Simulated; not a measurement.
# W (Pm-3n): cell relaxations under several functionals, by script

The task is cell relaxations under several functionals, for W (Pm-3n).

Program: an electronic-structure code through its Python package. The levels of theory stand in the script. These are calculated values, not measurements.

## (1) The system

The structure is cubic, space group Pm-3n (No. 223). Conventional cell: a = 5.083 Å, b = 5.083 Å, c = 5.083 Å, α = 90.00°, β = 90.00°, γ = 90.00°. W (site symmetry m-3) is surrounded by 12 W at 2.84 Å. W (site symmetry -4m2) is surrounded by 6 W at 2.54 to 2.84 Å.

No structure file is read: the coordinates are typed or built in the script.

## (2) Script

Input file lattice.py:

```python
# -*- coding: utf-8 -*-
import dft as az
import numpy as np

def edges_and_angles(cell):
    cell = np.asarray(cell)
    a, b, c = np.linalg.norm(cell, axis=1)
    cosines = cell[1] @ cell[2] / (b * c), cell[0] @ cell[2] / (a * c), cell[0] @ cell[1] / (a * b)
    return (a, b, c, *np.degrees(np.arccos(cosines)))


def main():
    lattice = az.Lattice.of(
        [5.083, 0.0, 0.0],
        [0.0, 5.083, 0.0],
        [0.0, 0.0, 5.083],
    )
    sites = [
        ('W', [0.0, 0.0, 0.0]),
        ('W', [0.5, 0.5, 0.5]),
        ('W', [0.0, 0.5, 0.25]),
        ('W', [0.0, 0.5, 0.75]),
        ('W', [0.25, 0.0, 0.5]),
        ('W', [0.75, 0.0, 0.5]),
        ('W', [0.5, 0.75, 0.0]),
        ('W', [0.5, 0.25, 0.0]),
    ]
    structure = az.Crystal(lattice=lattice)
    for symbol, position in sites:
        structure = structure.atom(symbol, position)

    calculation = (
        structure.calculation()
        .basis(41 * az.Ry)
        .kpoints(spacing=0.25)
        .occupations('methfessel_paxton')
        .relax(cell=True, force_tolerance=0.01)
    )

    levels = [('lda', 'none'), ('r2scan', 'none'), ('blyp', 'd3bj')]
    print('level            a       b       c    alpha   beta  gamma  V/atom  steps')
    for name, dispersion in levels:
        seen = []
        run = calculation.functional(name, dispersion=dispersion).session().plan()
        out = run.execute(on_event=lambda e: seen.append(e) if e['event'] == 'relax_step' else None)
        cell = out.lattice.cell_ang
        label = name if dispersion == 'none' else f'{name}+{dispersion}'
        print('{:13s} {:7.4f} {:7.4f} {:7.4f} {:6.2f} {:6.2f} {:6.2f}'.format(label, *edges_and_angles(cell)), f'{abs(np.linalg.det(cell)) / len(out.lattice.sites):7.3f} {len(seen):5d}')


if __name__ == '__main__':
    main()
```

## (3) The calls as engine input

The package turns the script's settings into the engine's input (first run):

```yaml
crystal:
  lattice:
    - [5.083, 0.0, 0.0]
    - [0.0, 5.083, 0.0]
    - [0.0, 0.0, 5.083]
  atoms:
    - { symbol: W, position: [0.0, 0.0, 0.0] }
    - { symbol: W, position: [0.5, 0.5, 0.5] }
    - { symbol: W, position: [0.0, 0.5, 0.25] }
    - { symbol: W, position: [0.0, 0.5, 0.75] }
    - { symbol: W, position: [0.25, 0.0, 0.5] }
    - { symbol: W, position: [0.75, 0.0, 0.5] }
    - { symbol: W, position: [0.5, 0.75, 0.0] }
    - { symbol: W, position: [0.5, 0.25, 0.0] }
basis:
  ecutwfc: 557.833418042754
kpoints:
  mp_grid:
    kspacing: 0.25
hamiltonian:
  xc: lda
  dispersion: none
scf:
  occupations:
    method: methfessel_paxton
relax:
  f_tol: 0.01
  cell: {}
```

## (4) The run

Command:

```console
python lattice.py
```

The log of the run:

```text
level            a       b       c    alpha   beta  gamma  V/atom  steps
lda            5.0015  5.0015  5.0015  90.00  90.00  90.00  15.639     5
r2scan         5.0516  5.0516  5.0516  90.00  90.00  90.00  16.114     5
blyp+d3bj      5.0380  5.0380  5.0380  90.00  90.00  90.00  15.984     5
```

Run time: 79 s. Hardware: 1 thread of AMD EPYC 7R43 (Zen 3), shared host; peak memory 0.82 GiB.

## (5) What changed from run to run

The engine's inputs for the other runs:

Run 2, against run 1:

```diff
@@ -21 +21 @@
-  xc: lda
+  xc: r2scan
```

Run 3, against run 1:

```diff
@@ -21,2 +21,2 @@
-  xc: lda
-  dispersion: none
+  xc: blyp
+  dispersion: d3bj
```

## (6) Run by run

From the records of these 3 runs:

| run | functional | dispersion | energy (eV/atom) | final volume (Å³/atom) | pressure (GPa) | SCF cycles in all | CPU time (s) |
| --- | --- | --- | --- | --- | --- | --- | --- |
| 1 | lda | none | -10129.7524 | 15.64 | 0.01 | 25 | 19 |
| 2 | r2scan | none | -10397.1902 | 16.11 | 0.02 | 30 | 38 |
| 3 | blyp | d3bj | -10410.4860 | 15.98 | -0.01 | 26 | 22 |

Energies are free energies F = E - TS of the smeared occupations. Totals under unlike functionals or potentials can't be compared directly.

## (7) How the relaxation of run 1 went

The steps of the relaxation:

| step | E - E(step 1) (eV/cell) | largest force component (eV/Å) | pressure (GPa) | volume (Å³) |
| --- | --- | --- | --- | --- |
| 1 | 0.0000 | 0.0000 | -14.45 | 131.33 |
| 2 | 1.1413 | 0.0000 | 41.57 | 113.04 |
| 3 | -0.2851 | 0.0000 | -2.47 | 126.07 |
| 4 | -0.2925 | 0.0000 | 0.01 | 125.11 |
| 5 | -0.2923 | 0.0000 | 0.01 | 125.11 |

Step 1 is the start. Step 5 repeats the geometry before it on a plane-wave basis chosen anew for that cell, so its energy need not be comparable with the rows above. Step 2 was tried and not accepted.

|  | before | after | change |
| --- | --- | --- | --- |
| a (Å) | 5.083 | 5.002 | -1.6 % |
| b (Å) | 5.083 | 5.002 | -1.6 % |
| c (Å) | 5.083 | 5.002 | -1.6 % |
| volume (Å³/atom) | 16.42 | 15.64 | -4.7 % |
| shortest distance (Å) | 2.541 | 2.501 | -1.6 % |
| space group (0.01 Å) | Pm-3n | Pm-3n | same |

Forces and stress were held to the start's 48 operations: a distortion of lower symmetry was not tested.

## (8) The relaxation of run 3, step by step

The steps of the relaxation:

| step | energy from step 1 (eV/cell) | largest force component (eV/Å) | pressure (GPa) | volume (Å³) |
| --- | --- | --- | --- | --- |
| 1 | 0.0000 | 0.0000 | -7.82 | 131.33 |
| 2 | 0.9989 | 0.0000 | 34.02 | 116.81 |
| 3 | -0.0847 | 0.0000 | -1.15 | 128.35 |
| 4 | -0.0865 | 0.0000 | -0.01 | 127.87 |
| 5 | -0.0864 | 0.0000 | -0.01 | 127.87 |

Step 1 is the start. Step 5 repeats the geometry before it on a plane-wave basis chosen anew for that cell, so its energy need not be comparable with the rows above. Step 2 was tried and not accepted.

|  | before | after | change |
| --- | --- | --- | --- |
| a (Å) | 5.083 | 5.038 | -0.9 % |
| b (Å) | 5.083 | 5.038 | -0.9 % |
| c (Å) | 5.083 | 5.038 | -0.9 % |
| volume (Å³/atom) | 16.42 | 15.98 | -2.6 % |
| shortest distance (Å) | 2.541 | 2.519 | -0.9 % |
| space group (0.01 Å) | Pm-3n | Pm-3n | same |

The run keeps the 48 symmetry operations of the start, so it could not have lowered the symmetry.

## (9) Results

```
      quantity                                  value
 runs compared                                      3
relaxed volume  15.64 (lda) to 16.11 Å³/atom (r2scan)
```

From smallest to largest: LDA (15.64 Å³ an atom, -4.7 % against the start), BLYP+D3BJ (15.98 Å³ an atom, -2.6 % against the start) and r2SCAN (16.11 Å³ an atom, -1.8 % against the start). The spread is 3.0 % in volume. In run 1, over 2 moves the cell shrank by 4.7 % in volume, and the space group stayed Pm-3n. In run 3, the volume shrank by 2.6 % over 2 moves, and the space group stayed Pm-3n. Reading the output:
- BLYP and dispersion corrections can be several per cent off in the lattices and pressures of metals.
- The mesh is modest for a metal, so energies can be off by several to tens of meV an atom and pressures by half a GPa or more; differences at equal mesh fare better.
- Spin-orbit coupling, which matters for elements this heavy, is left out.
- This isn't the structure that W takes at ambient conditions.
